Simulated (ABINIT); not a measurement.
The system is CuF2.

```
Cu F
1.0
    -1.86640    1.86640    5.96693
     1.86640   -1.86640    5.96693
     1.86640    1.86640   -5.96693
Cu F
1 2
Direct
  0.00000 0.00000 0.00000
  0.00000 0.50000 0.50000
  0.50000 0.00000 0.50000
```

The cell comes from a database or a generator and needn't be the stable form of this composition.

| Quantity | Value |
| --- | --- |
| Program | ABINIT 10.8.3 (patched build) |
| Task | relaxation of cell and atoms |
| Functional | LDA |
| Potentials or basis | JTH PAW LDA v2.0 |
| Cutoff | 707 eV |
| k mesh | 6 × 6 × 6 |
| Occupations | fermi-dirac, width 0.05 eV |
| Spin | no spin polarisation |

At the start: pressure -3.1 GPa; volume 27.71 Å³/atom.

Problem. How do energy, volume and symmetry change on relaxing?

Solution. Over 5 steps the energy falls by 18.7 meV/atom and the volume is 26.48 Å³/atom (-4.4 %); space group I4/mmm (No. 139, to 0.05 Å).

Step by step:
| step | energy change (eV) | largest force (eV/Å) | pressure (GPa) | volume (Å³) |
| --- | --- | --- | --- | --- |
| 1 | 0.0000 | 0.0000 | -3.10 | 83.14 |
| 2 | -0.0206 | 0.0000 | -2.52 | 82.36 |
| 3 | -0.0558 | 0.0000 | 0.30 | 79.14 |
| 4 | -0.0562 | 0.0000 | -0.03 | 79.48 |
| 5 | -0.0562 | 0.0000 | 0.00 | 79.45 |

Final structure:
```xyz
3
Lattice="-1.8246 1.8246 5.9663 1.8246 -1.8246 5.9663 1.8246 1.8246 -5.9663" Properties=species:S:1:pos:R:3 pbc="T T T"
Cu    0.0000    0.0000    0.0000
F     1.8246    0.0000    0.0000
F     0.0000    1.8246    0.0000
```

Caveat: the k mesh is coarse (spacing up to 0.40 Å⁻¹), so the values aren't converged; an odd number of electrons without spin polarisation forces a metal; a magnetic or distorted state may lie lower; the run has no spin polarisation.

Run time: the LDA cell relaxation behind this (3 atoms in its input) needed 18 min of wall time on one thread of Arm Neoverse V2. Command: `abinit run.abi > log 2>&1`. The host was shared with other jobs.
